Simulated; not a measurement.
## CdPbS2 under changes of volume

One of the cells (24.251 Å³/atom); the others are scaled copies at fixed shape and fractional positions:

```xyz
4
Lattice="4.0916 0.0000 0.0000 0.0000 4.0916 0.0000 0.0000 0.0000 5.7944" Properties=species:S:1:pos:R:3 pbc="T T T"
Pb    2.0458    2.0458    2.8972
Cd    0.0000    0.0000    0.0000
S     2.0458    2.0458    0.0000
S     0.0000    0.0000    2.8972
```

The cell comes from a database or a generator and needn't be the stable form of this composition.

* Program: an electronic-structure code
* Functional: PBEsol
* Potentials or basis: built-in PAW
* Cutoff: 420 eV (not typed: the program's choice for these potentials)
* k mesh: 7 × 7 × 5
* Occupations: fermi-dirac, width 0.05 eV
* Spin: no spin polarisation

| volume (Å³/atom) | energy over the lowest point (meV/atom) | pressure (GPa) |
| --- | --- | --- |
| 22.796 | 0.00 | -0.2 |
| 23.281 | 2.54 | -1.5 |
| 23.766 | 8.86 | -2.7 |
| 24.251 | 18.53 | -3.7 |
| 24.736 | 31.19 | -4.6 |
| 25.221 | 46.49 | -5.5 |
| 25.706 | ? | ? |

Problem. What does the run at 25.706 Å³/atom give?

Solution. Energy over the lowest point 64.14 meV/atom; pressure -6.2 GPa.

Worked out: A Birch-Murnaghan fit of order 3 (a polynomial in V^(-2/3)) to the other rows has its minimum at 22.74 Å³/atom, just outside them, with B0 = V·E''(V) = 67 GPa and B' = 4.6 at fixed shape and positions, which overstates the stiffness. It gives 64.14 meV/atom at 25.706 Å³/atom, against the run's 64.14, and -dE/dV = -6.2 GPa, against -6.2.

Energies are extrapolated to zero smearing.

Caveats: the PAW data sets come from PBE, with cores solved anew for the run's functional, which leaves a small shift of forces and pressure.

Cost: 7 timed runs behind this (PBEsol single point; inputs of 4 atoms) needed 3.5 to 4.8 s of wall time each (median 3.8 s), on one thread of Intel Xeon at 2.3 GHz. Launch command: `dft run input.yaml --threads 1 --pin off --max-ram 3584MiB --backend cpu --events-out ev --progress --plain --runs-dir out`. The hosts were shared, and the program was a development build.
